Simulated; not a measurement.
# GaSb: a test of stability by relaxation and further scans, part 3 of 3

Aim: for GaSb, break the symmetry and see whether a relaxation comes back.

DFT PBE, scalar-relativistic, plane waves, PAW. The steps go on from the part before.

### 9 Relaxation of the disturbed structure

The COD entry's cell or inner coordinates are ideal or old and differ from later refinements, so a difference from it is no clean test against experiment.

Contents of input.yaml:

```yaml
crystal:
  lattice:
    - [0.0248059946, 3.1045203451, 3.1188044073]
    - [3.0954704009, 0.0219208543, 3.1216895476]
    - [3.0761800085, 3.0881150929, 0.0412112468]
  atoms:
    - { symbol: Ga, position: [0.0089995975, -0.0077989536, -0.0106054831] }
    - { symbol: Sb, position: [0.7410004025, 0.7577989536, 0.7606054831] }
basis:
  ecutwfc: 420
kpoints:
  mp_grid: { grid: [10, 10, 10] }
hamiltonian:
  xc: pbe
scf:
  occupations: { method: gaussian, width: 0.15 }
output:
  forces: true
  stress: true
  eigenvalues: true
relax:
  adjacent_minimum: "off"
  f_tol: 0.01
  max_steps: 80
  cell: { stress_tol: 0.1 }
```

Run with:

```sh
> dft run input.yaml --threads 1 --pin off --max-ram 2560MiB --backend cpu --events-out ev --progress --plain --runs-dir out
```

Log:

```text
Warning: RAYON_NUM_THREADS=1 ignored (pool sized by the plan → 1); use --threads N
Engine: dft, aarch64-unknown-linux-gnu
Pseudopotentials: kind: paw
Pseudopotential: Ga, paw, valence charge 13, recommended cutoff 420 eV (normal), Ga.paw
Pseudopotential: Sb, paw, valence charge 15, recommended cutoff 420 eV (normal), Sb.paw
Functional definition: PBE
  parameter kappa = 0.804
  parameter beta = 0.06672455060314922
  exchange = pbe_x(kappa = kappa, mu = beta*pi^2/3)
  correlation = pbe_c(beta = beta)
Crystal: 2 atoms, lattice volume = 58.780 Å³
Basis set: ecut = 420 eV, 1169 PW (Γ), exchange–correlation on 60×60×60 points (8 copies of the dense FFT grid, shifted against one another)
Bands: 18, of which v1, the nominal top of the filled ones, is band 14 counted from 1 (13 counted from 0)
Symmetry: 1 space group operations
Space group: P1 (ITA 1), of the structure as read, at distance tolerance 3.9e-5 Å
k-points: 504 of 1000 (time reversal used)
Non-local potential: Ga, projectors of the file, l = 0: 2, l = 1: 2, l = 2: 3, l = 3: 1
Non-local potential: Sb, projectors of the file, l = 0: 2, l = 1: 2, l = 2: 2, l = 3: 2
PAW form: soft (Blöchl's): semilocal exchange-correlation on the pseudo side does not see the compensation charge
PAW one-centre angular grid: Ga, 590 points (default); XC on 64 Gauss nodes
PAW one-centre angular grid: Sb, 590 points (default); XC on 64 Gauss nodes
Initial density: superposition of atomic densities (neutral atoms: chi_scale 0, normalization atom), corrected by the library's trained network
Initial wavefunctions: pseudopotential atomic-orbital guess
Functional: x = pbe(κ = 0.804, μ = 0.2195149727645171), c = pbe(β = 0.06672455060314922)
SCF iter   1: F=—  HF=-10267.794989 eV  |F-HF|=—  |Δ(HF+E_count)|=         —  Δρ=1.36e-3  dr2=1.88e-3  ethr=1.77e-3  ⟨swp⟩=5.2  Hψ=44383  notcnv=0
preconditioner: auto → Kerker (q_TF=auto, 2.411 Å⁻¹)  [metal: Δε(μ)=0.036 eV  Ē_g=14.474 eV  σ=0.150 eV  W_gap=0.13  n_scr=14 (ndim 8)  ℏωp=20.5 eV  f_vac=0.099  D(μ)=0.10/eV (n_scr^D=0)]
SCF iter   2: F=—  HF=-10267.793661 eV  |F-HF|=—  |Δ(HF+E_count)|=   1.33e-3  Δρ=9.44e-4  dr2=1.01e-3  ethr=6.70e-6  ⟨swp⟩=2.4  Hψ=18491  notcnv=0
SCF iter   3: F=—  HF=-10267.793575 eV  |F-HF|=—  |Δ(HF+E_count)|=   8.55e-5  Δρ=5.40e-4  dr2=3.77e-4  ethr=3.62e-6  ⟨swp⟩=2.0  Hψ=11592  notcnv=0
SCF iter   4: F=—  HF=-10267.793575 eV  |F-HF|=—  |Δ(HF+E_count)|=   9.83e-8  Δρ=3.17e-4  dr2=5.22e-5  ethr=1.35e-6  ⟨swp⟩=3.0  Hψ=16164  notcnv=0
SCF iter   5: F=—  HF=-10267.793587 eV  |F-HF|=—  |Δ(HF+E_count)|=   1.19e-5  Δρ=1.29e-4  dr2=1.53e-5  ethr=1.86e-7  ⟨swp⟩=2.0  Hψ=16130  notcnv=0
SCF iter   6: F=—  HF=-10267.793604 eV  |F-HF|=—  |Δ(HF+E_count)|=   1.69e-5  Δρ=4.28e-5  dr2=1.56e-6  ethr=5.48e-8  ⟨swp⟩=2.0  Hψ=13616  notcnv=0
SCF iter   7: F=—  HF=-10267.793607 eV  |F-HF|=—  |Δ(HF+E_count)|=   2.72e-6  Δρ=2.12e-5  dr2=1.48e-7  ethr=5.59e-9  ⟨swp⟩=2.0  Hψ=13616  notcnv=0
SCF iter   8: F=-10267.793607 eV  HF=-10267.793607 eV  |F-HF|=3.26e-9  |Δ(HF+E_count)|=   2.26e-7  Δρ=4.84e-6  dr2=1.59e-8  ethr=3.57e-10  ⟨swp⟩=5.6  Hψ=39761  notcnv=0
SCF 1 converged in 8 iterations: F = -10267.793607 eV  dr2 = 1.59e-8
relax step   1: F+E_penalty+E_count = -10267.79360674 eV  Δ(F+E_penalty+E_count) = +0.000e0 eV  max|allowed force component| = 7.514e-1 eV/Å  Δτ_max = 0.0000 Å  P = +1.117 GPa  Ω = 58.780 Å³  (8 SCF iters, dr2 threshold 1.00e-7 eV, accepted)
Crystal: 2 atoms, lattice volume = 59.907 Å³
Basis set: ecut = 420 eV, 1203 PW (Γ), exchange–correlation on 60×60×60 points (8 copies of the dense FFT grid, shifted against one another)
Initial density: handed on by an earlier stage of this run
Initial wavefunctions: those handed on with the density
iter 1 solved again at ethr=5.32e-5 eV; its pass at ethr=3.10e-3 eV (dr2=1.49e-2 eV) is discarded
SCF iter   1: F=—  HF=-10267.809428 eV  |F-HF|=—  |Δ(HF+E_count)|=         —  Δρ=8.41e-3  dr2=1.51e-2  ethr=5.32e-5  ⟨swp⟩=2.5  Hψ=60220  notcnv=0
preconditioner: auto → Kerker (q_TF=auto, 2.403 Å⁻¹)  [metal: Δε(μ)=0.055 eV  Ē_g=14.400 eV  σ=0.150 eV  W_gap=0.20  n_scr=14 (ndim 8)  ℏωp=20.4 eV  f_vac=0.100  D(μ)=0.10/eV (n_scr^D=0)]
SCF iter   2: F=—  HF=-10267.807969 eV  |F-HF|=—  |Δ(HF+E_count)|=   1.46e-3  Δρ=4.54e-3  dr2=5.82e-3  ethr=5.32e-5  ⟨swp⟩=1.0  Hψ=9072  notcnv=0
SCF iter   3: F=—  HF=-10267.807833 eV  |F-HF|=—  |Δ(HF+E_count)|=   1.36e-4  Δρ=7.93e-4  dr2=5.67e-4  ethr=2.08e-5  ⟨swp⟩=2.0  Hψ=12731  notcnv=0
SCF iter   4: F=—  HF=-10267.807757 eV  |F-HF|=—  |Δ(HF+E_count)|=   7.67e-5  Δρ=5.41e-4  dr2=2.34e-4  ethr=2.03e-6  ⟨swp⟩=2.0  Hψ=13112  notcnv=0
SCF iter   5: F=—  HF=-10267.807748 eV  |F-HF|=—  |Δ(HF+E_count)|=   8.11e-6  Δρ=2.22e-4  dr2=5.65e-5  ethr=8.37e-7  ⟨swp⟩=2.0  Hψ=12607  notcnv=0
SCF iter   6: F=—  HF=-10267.807763 eV  |F-HF|=—  |Δ(HF+E_count)|=   1.42e-5  Δρ=6.90e-5  dr2=6.14e-6  ethr=2.02e-7  ⟨swp⟩=2.0  Hψ=13262  notcnv=0
SCF iter   7: F=—  HF=-10267.807767 eV  |F-HF|=—  |Δ(HF+E_count)|=   4.54e-6  Δρ=2.13e-5  dr2=3.95e-7  ethr=2.19e-8  ⟨swp⟩=2.0  Hψ=13501  notcnv=0
SCF iter   8: F=-10267.807768 eV  HF=-10267.807768 eV  |F-HF|=4.79e-8  |Δ(HF+E_count)|=   4.72e-7  Δρ=6.41e-6  dr2=3.66e-8  ethr=7.14e-10  ⟨swp⟩=6.1  Hψ=44240  notcnv=0
SCF 2 converged in 8 iterations: F = -10267.807768 eV  dr2 = 3.66e-8
relax step   2: F+E_penalty+E_count = -10267.80776767 eV  Δ(F+E_penalty+E_count) = -1.416e-2 eV  max|allowed force component| = 6.183e-1 eV/Å  Δτ_max = 0.1099 Å  P = +0.148 GPa  Ω = 59.907 Å³  energy of the carried Pulay correction = -2.371e-4 eV  (8 SCF iters, dr2 threshold 2.00e-7 eV, accepted)
Crystal: 2 atoms, lattice volume = 59.919 Å³
Basis set: ecut = 420 eV, 1219 PW (Γ), exchange–correlation on 60×60×60 points (8 copies of the dense FFT grid, shifted against one another)
iter 1 solved again at ethr=1.23e-5 eV; its pass at ethr=3.10e-3 eV (dr2=3.45e-3 eV) is discarded
SCF iter   1: F=—  HF=-10267.838992 eV  |F-HF|=—  |Δ(HF+E_count)|=         —  Δρ=4.03e-3  dr2=3.39e-3  ethr=1.23e-5  ⟨swp⟩=2.0  Hψ=56263  notcnv=0
preconditioner: auto → none  [insulator: Δε(μ)=0.284 eV  Ē_g=14.388 eV  σ=0.150 eV  W_gap=0.68  n_scr=14 (ndim 8)  ℏωp=20.4 eV  f_vac=0.093  D(μ)=0.04/eV (n_scr^D=0)  ε∞_Penn≈3.0]
SCF iter   2: F=—  HF=-10267.838505 eV  |F-HF|=—  |Δ(HF+E_count)|=   4.87e-4  Δρ=1.84e-3  dr2=6.41e-4  ethr=1.21e-5  ⟨swp⟩=1.9  Hψ=13189  notcnv=0
SCF iter   3: F=—  HF=-10267.838541 eV  |F-HF|=—  |Δ(HF+E_count)|=   3.62e-5  Δρ=1.91e-4  dr2=2.03e-5  ethr=2.29e-6  ⟨swp⟩=2.3  Hψ=12906  notcnv=0
SCF iter   4: F=—  HF=-10267.838541 eV  |F-HF|=—  |Δ(HF+E_count)|=   4.31e-7  Δρ=6.76e-5  dr2=2.09e-6  ethr=7.25e-8  ⟨swp⟩=2.0  Hψ=16129  notcnv=0
SCF iter   5: F=—  HF=-10267.838541 eV  |F-HF|=—  |Δ(HF+E_count)|=   2.34e-7  Δρ=2.88e-5  dr2=4.96e-7  ethr=7.46e-9  ⟨swp⟩=2.0  Hψ=13611  notcnv=0
SCF iter   6: F=-10267.838541 eV  HF=-10267.838541 eV  |F-HF|=1.33e-9  |Δ(HF+E_count)|=   1.90e-7  Δρ=5.02e-6  dr2=8.98e-9  ethr=7.14e-10  ⟨swp⟩=6.0  Hψ=46300  notcnv=0
SCF 3 converged in 6 iterations: F = -10267.838541 eV  dr2 = 8.98e-9
relax step   3: F+E_penalty+E_count = -10267.83854087 eV  Δ(F+E_penalty+E_count) = -3.077e-2 eV  max|allowed force component| = 1.998e-3 eV/Å  Δτ_max = 0.0522 Å  P = +0.052 GPa  Ω = 59.919 Å³  energy of the carried Pulay correction = -2.397e-4 eV  (6 SCF iters, dr2 threshold 2.00e-7 eV, accepted)
Crystal: 2 atoms, lattice volume = 59.987 Å³
Basis set: ecut = 420 eV, 1211 PW (Γ), exchange–correlation on 60×60×60 points (8 copies of the dense FFT grid, shifted against one another)
iter 1 solved again at ethr=2.14e-8 eV; its pass at ethr=3.10e-3 eV (dr2=5.98e-6 eV) is discarded
SCF iter   1: F=—  HF=-10267.838582 eV  |F-HF|=—  |Δ(HF+E_count)|=         —  Δρ=1.01e-4  dr2=4.79e-6  ethr=2.14e-8  ⟨swp⟩=3.0  Hψ=57047  notcnv=0
preconditioner: auto → none  [insulator: Δε(μ)=0.313 eV  Ē_g=14.375 eV  σ=0.150 eV  W_gap=0.74  n_scr=14 (ndim 8)  ℏωp=20.3 eV  f_vac=0.095  D(μ)=0.04/eV (n_scr^D=0)  ε∞_Penn≈3.0]
SCF iter   2: F=—  HF=-10267.838582 eV  |F-HF|=—  |Δ(HF+E_count)|=   6.41e-7  Δρ=4.87e-5  dr2=7.58e-7  ethr=1.71e-8  ⟨swp⟩=2.0  Hψ=10365  notcnv=0
SCF iter   3: F=-10267.838582 eV  HF=-10267.838582 eV  |F-HF|=5.71e-10  |Δ(HF+E_count)|=   1.86e-7  Δρ=9.42e-6  dr2=3.97e-8  ethr=1.63e-10  ⟨swp⟩=4.4  Hψ=43440  notcnv=0
SCF 4 converged in 3 iterations: F = -10267.838582 eV  dr2 = 3.97e-8
relax step   4: F+E_penalty+E_count = -10267.83858175 eV  Δ(F+E_penalty+E_count) = -4.088e-5 eV  max|allowed force component| = 7.122e-5 eV/Å  Δτ_max = 0.0008 Å  P = +0.001 GPa  Ω = 59.987 Å³  energy of the carried Pulay correction = -2.539e-4 eV  (3 SCF iters, dr2 threshold 4.58e-8 eV, accepted)
Initial wavefunctions: pseudopotential atomic-orbital guess (no wavefunctions were taken with the density)
iter 1 solved again at ethr=3.20e-7 eV; its pass at ethr=3.10e-3 eV (dr2=8.96e-5 eV) is discarded
SCF iter   1: F=—  HF=-10267.837512 eV  |F-HF|=—  |Δ(HF+E_count)|=         —  Δρ=2.57e-4  dr2=1.04e-6  ethr=3.20e-7  ⟨swp⟩=3.0  Hψ=67117  notcnv=0
preconditioner: auto → none  [insulator: Δε(μ)=0.314 eV  Ē_g=14.376 eV  σ=0.150 eV  W_gap=0.75  n_scr=14 (ndim 8)  ℏωp=20.3 eV  f_vac=0.095  D(μ)=0.04/eV (n_scr^D=0)  ε∞_Penn≈3.0]
SCF iter   2: F=—  HF=-10267.838500 eV  |F-HF|=—  |Δ(HF+E_count)|=   9.88e-4  Δρ=1.29e-4  dr2=2.91e-7  ethr=3.71e-9  ⟨swp⟩=2.4  Hψ=13807  notcnv=0
SCF iter   3: F=—  HF=-10267.838806 eV  |F-HF|=—  |Δ(HF+E_count)|=   3.06e-4  Δρ=3.19e-5  dr2=4.20e-8  ethr=1.04e-9  ⟨swp⟩=2.0  Hψ=13614  notcnv=0
SCF iter   4: F=—  HF=-10267.838825 eV  |F-HF|=—  |Δ(HF+E_count)|=   1.93e-5  Δρ=4.54e-6  dr2=5.65e-9  ethr=1.50e-10  ⟨swp⟩=2.0  Hψ=13617  notcnv=0
SCF iter   5: F=—  HF=-10267.838825 eV  |F-HF|=—  |Δ(HF+E_count)|=   2.19e-7  Δρ=7.41e-7  dr2=2.41e-10  ethr=2.02e-11  ⟨swp⟩=2.0  Hψ=13595  notcnv=0
SCF iter   6: F=-10267.838825 eV  HF=-10267.838825 eV  |F-HF|=9.64e-11  |Δ(HF+E_count)|=   5.44e-9  Δρ=1.88e-7  dr2=1.84e-11  ethr=1.00e-12  ⟨swp⟩=5.0  Hψ=31817  notcnv=0
SCF 5 converged in 6 iterations: F = -10267.838825 eV  dr2 = 1.84e-11
relax step   5: F+E_penalty+E_count = -10267.83882508 eV  Δ(F+E_penalty+E_count) = -2.433e-4 eV  max|allowed force component| = 9.718e-5 eV/Å  Δτ_max = 0.0000 Å  P = -0.002 GPa  Ω = 59.987 Å³  stress off target by 1.11e-2 GPa  SCF on the basis re-selected at this cell (its energy is not comparable with the rows above)  (6 SCF iters)
basis re-selected at this cell: Δ(F+E_penalty+E_count) = -2.433e-4 eV, ΔP = -0.003 GPa vs the last step (what re-selecting the basis moved, of the pressure what is left beyond the Pulay correction that the steps carried, after the strain that the cell walked since its last selection, with what the two solves' SCF thresholds leave and, on support functions, any second-order correction that the steps lacked; it is no measure of the basis error at this ecutwfc). This SCF's stress stands 1.11e-2 GPa from its target on what of the cell is left free (relax.cell.stress_tol is 1.00e-1 GPa) and its largest allowed force component is 9.72e-5 eV/Å (relax.f_tol is 1.00e-2 eV/Å): within both
SCF converged after 6 iterations
Free energy (F): -10267.838825 eV
Harris-Foulkes:  -10267.838825 eV  (|F-HF|=9.64e-11)
Internal energy: -10267.838402 eV  (E = F + TS)
E sigma→0 (E₀):  -10267.838614 eV
Entropy (-TS):   -0.000423 eV (-0.211 meV/atom)
Fermi energy:    7.189766 eV
--- Per-component energies (eV) ---
  E_band       = -274.907279
  E_kinetic    = 321.987340
  E_local      = -3975.939226  (includes V_loc(G=0)·N_el)
  E_nonlocal   = 786.983129
  E_hartree    = 1826.042339
  E_xc         = -206.850309
  E_vxc        = -153.309901  (∫ρ·V_xc dr)
  E_paw        = -6564.680935  (= ΣΔE_a)
  E_vpaw       = -906.713115  (= ΣTr[D̂ρ^β])
  E_aug_tail   = -0.000122  (compensation charges beyond the density's cutoff)
  E_ewald      = -2455.380619
  E_smearing   = -0.000423  (= −TS)
  E_closure    = 0.000000  (closes the sum)
  Σ components = -10267.838825   (vs F -10267.838825, Δ=0.00e0)
--- Forces (eV/Å), atoms counted from 1 ---
  atom   1  Ga    -0.00009708    -0.00006648     0.00003503
  atom   2  Sb     0.00009728     0.00006650    -0.00003501
  max |Σ_I F_I| component: 1.97e-7 eV/Å
--- Stress (GPa, compression-positive) ---
       -0.011079       0.000137       0.000605
        0.000137       0.003111      -0.001145
        0.000605      -0.001145       0.003056
  P = ⅓ Tr σ = -0.0016 GPa (-0.016 kbar)
--- Band table (eV; the first three rows and the last of 504) ---
  k-point 0: bands = ["-21.5789", "-21.5789", "-21.5788", "-21.5631", "-21.5630", "-7.8013", "-7.8013", "-7.8013", "-7.7588", "-7.7587", "-4.0475", "6.8236", "7.1136", "7.1155", "7.1156", "9.9126", "9.9129", "9.9138"]
  k-point 1: bands = ["-21.5788", "-21.5786", "-21.5786", "-21.5630", "-21.5630", "-7.8036", "-7.8002", "-7.8002", "-7.7589", "-7.7588", "-3.9506", "5.4578", "6.9568", "6.9581", "7.9123", "10.1329", "10.1337", "10.2462"]
  k-point 2: bands = ["-21.5786", "-21.5780", "-21.5780", "-21.5629", "-21.5628", "-7.8095", "-7.7976", "-7.7976", "-7.7591", "-7.7591", "-3.6691", "3.8991", "6.6281", "6.6298", "7.9344", "10.5657", "10.5661", "11.3903"]
  k-point 503: bands = ["-21.5783", "-21.5767", "-21.5767", "-21.5623", "-21.5623", "-7.8247", "-7.7918", "-7.7918", "-7.7587", "-7.7587", "-2.5406", "0.9802", "6.0350", "6.0375", "7.4293", "10.8745", "10.8764", "13.6204"]
--- Relaxed structure (4 steps of the walk, 4 accepted, 1 SCFs on fresh bases) ---
  F+E_penalty+E_count = -10267.83882508 eV   max|allowed force component| = 9.718e-5 eV/Å   (the final SCF, on the basis selected at the relaxed cell)
  cell:  # Å, volume = 59.9873 Å³
    - [-3.122689289108624e-5, 3.1066943047559263, 3.1066982961962064]
    - [3.1076962177606835, 3.724890815354209e-5, 3.1066222594149266]
    - [3.1077230465917682, 3.1066517792173878, 3.40110579581665e-6]
  atoms:
    - { symbol: Ga, position: [2.589389855888841e-6, -3.167771558784287e-6, 1.827205642129342e-6] }
    - { symbol: Sb, position: [0.7499974106101445, 0.7500031677715592, 0.7499981727943574] }
```

It took 5.6 min on 1 thread of Arm Neoverse V1, shared host; peak memory 0.83 GiB.

The steps of the relaxation:

```csv
step,E - E(step 1) (eV/cell),largest force component (eV/Å),pressure (GPa),volume (Å³)
1,0.0000,0.7514,1.12,58.78
2,-0.0142,0.6183,0.15,59.91
3,-0.0449,0.0020,0.05,59.92
4,-0.0450,0.0001,0.00,59.99
5,-0.0452,0.0001,0.00,59.99
```

Step 1 is the start. Step 5 repeats the geometry before it on a plane-wave basis chosen anew for that cell, so its energy need not be comparable with the rows above.

|  | before | after | change |
| --- | --- | --- | --- |
| a (Å) | 4.401 | 4.394 | -0.2 % |
| b (Å) | 4.396 | 4.394 | 0.0 % |
| c (Å) | 4.359 | 4.394 | +0.8 % |
| α (°) | 59.53 | 59.99 | +0.8 % |
| β (°) | 59.31 | 60.01 | +1.2 % |
| γ (°) | 59.29 | 60.01 | +1.2 % |
| volume (Å³/atom) | 29.39 | 29.99 | +2.1 % |
| shortest distance (Å) | 2.609 | 2.691 | +3.1 % |
| space group (0.01 Å) | P1 | F-43m | changed |

### 10 The same system, input altered

Contents of input.yaml:

```yaml
crystal:
  lattice:
    - [-3.12269e-05, 3.1066943048, 3.1066982962]
    - [3.1076962178, 3.72489e-05, 3.1066222594]
    - [3.1077230466, 3.1066517792, 3.4011e-06]
  atoms:
    - { symbol: Ga, position: [2.5894e-06, -3.1678e-06, 1.8272e-06] }
    - { symbol: Sb, position: [0.7499974106, 0.7500031678, 0.7499981728] }
basis:
  ecutwfc: 420
kpoints:
  mp_grid: { grid: [10, 10, 10] }
hamiltonian:
  xc: pbe
scf:
  occupations: { method: gaussian, width: 0.15 }
  max_iter: 80
output:
  forces: true
  eigenvalues: true
  stress: true
ecutwfc: 0.3
```

Run with:

```sh
> dft run input.yaml --threads 1 --pin off --max-ram 2560MiB --backend cpu --events-out ev --progress --plain --runs-dir out
```

Log:

```text
Error: YAML parse error: error: line 22 column 1: unknown field `ecutwfc`, expected one of crystal, accuracy, basis, kpoints, hamiltonian, magnetization, projection, total_charge, correlation, batch, efield, external_charges, scf, relax, neb, saddle, md, ramp, phonons, dielectric, real_time, elastic, magnetic_configurations, gw, evaluate, workflow, output, checkpoint, execution
  --> <input>:22:1
   |
20 |   eigenvalues: true
21 |   stress: true
22 | ecutwfc: 0.3
   | ^ unknown field `ecutwfc`, expected one of crystal, accuracy, basis, kpoints, hamiltonian, magnetization, projection, total_charge, correlation, batch, efield, external_charges, scf, relax, neb, saddle, md, ramp, phonons, dielectric, real_time, elastic, magnetic_configurations, gw, evaluate, workflow, output, checkpoint, execution
```

It took 0.03 s on 1 thread of Arm Neoverse V1, shared host; peak memory 0.022 GiB.

### 11 Diagnosis

The run ended at the input check. It says: «line 22 column 1: unknown field `ecutwfc`, expected one of crystal, accuracy, basis, kpoints, hamiltonian, magnetization, ...»

The suspect setting: ecutwfc is 0.3. A setting was typed under another program's name, or in the wrong section.

The cure: delete ecutwfc.

### 12 The disturbance

Cell sheared at random, sigma 0.06, atoms nudged by 0.01 Å. Displacements in the unstrained cell, with the mean shift removed:

```tsv
atom	ux (Å)	uy (Å)	uz (Å)
Ga1	-0.002	-0.009	-0.003
Sb2	0.002	0.009	0.003
```

Strain (xx, yy, zz, yz, xz, xy; engineering shear): (0.0280, -0.1036, 0.0757, 0.1472, 0.0632, -0.0800).

### 13 The disturbed cell, one point

Contents of input.yaml:

```yaml
crystal:
  lattice:
    - [-0.0261247378, 3.0136029984, 3.5707392562]
    - [3.2920187683, 0.1043563275, 3.4402581909]
    - [3.0694693669, 2.6605725318, 0.3269057289]
  atoms:
    - { symbol: Ga, position: [-0.0015460585, 0.0005869495, -0.0011964955] }
    - { symbol: Sb, position: [0.7515460585, 0.7494130505, 0.7511964955] }
basis:
  ecutwfc: 420
kpoints:
  mp_grid: { grid: [10, 10, 10] }
hamiltonian:
  xc: pbe
scf:
  occupations: { method: gaussian, width: 0.15 }
output:
  forces: true
  stress: true
  eigenvalues: true
```

Run with:

```sh
> dft run input.yaml --threads 1 --pin off --max-ram 2560MiB --backend cpu --events-out ev --progress --plain --runs-dir out
```

Log (excerpt; [...] marks lines left out):

```text
Warning: RAYON_NUM_THREADS=1 ignored (pool sized by the plan → 1); use --threads N
[...]
[... 4 set-up lines as earlier in the session ...]
[...]
Crystal: 2 atoms, lattice volume = 58.949 Å³
[...]
  atom   2  Sb     1.19223240     0.77240692    -1.00922759
[...]
--- Stress (GPa, compression-positive) ---
        2.525789       5.566896      -4.285510
        5.566896       5.245394      -8.022160
       -4.285510      -8.022160       0.632163
  P = ⅓ Tr σ = 2.8011 GPa (28.011 kbar)
--- Band table (eV; the first three rows and the last of 504) ---
  k-point 0: bands = ["-21.4102", "-21.3866", "-21.3829", "-21.3751", "-21.3694", "-7.7059", "-7.6724", "-7.6609", "-7.6387", "-7.6209", "-3.9870", "6.4083", "6.9802", "7.3128", "7.7617", "9.3558", "10.1912", "11.9996"]
[...]
```

It took 63 s on 1 thread of Arm Neoverse V1, shared host; peak memory 0.77 GiB.

### 14 Outcome

This closing draws on all 3 parts. Changes of volume or cell count from the first structure of part 1.

| quantity | value |
| --- | --- |
| cost of the disturbance (test of stability by relaxation, step 4) | 848.2 meV/atom |
| end of the relaxation, from the reference (test of stability by relaxation, step 4) | +0.0 meV/atom |
| final space group (test of stability by relaxation, step 4) | F-43m (tolerance 0.05 Å; reference F-43m) |
| volume change (test of stability by relaxation, step 4) | -0.10 % |
| cost of the disturbance (test of stability by relaxation, step 7) | 22.6 meV/atom |
| end of the relaxation, from the reference (test of stability by relaxation, step 7) | +0.0 meV/atom |
| final space group (test of stability by relaxation, step 7) | F-43m (tolerance 0.05 Å; reference F-43m) |
| volume change (test of stability by relaxation, step 7) | +0.01 % |
| step 3, run with basis.precision f64, eigensolver.kind davidson, preconditioner resta (against step 2) | 0.0 meV/atom |
| step 10, run with ecutwfc 0.3 (against step 9) | refused |

In words: Test of stability by relaxation, step 4: it comes back to the reference (within 1.5 meV/atom), so the structure resists this disturbance. Test of stability by relaxation, step 7: it comes back to the reference (within 1.5 meV/atom), so the structure resists this disturbance. The runs treat Sb without spin-orbit coupling.
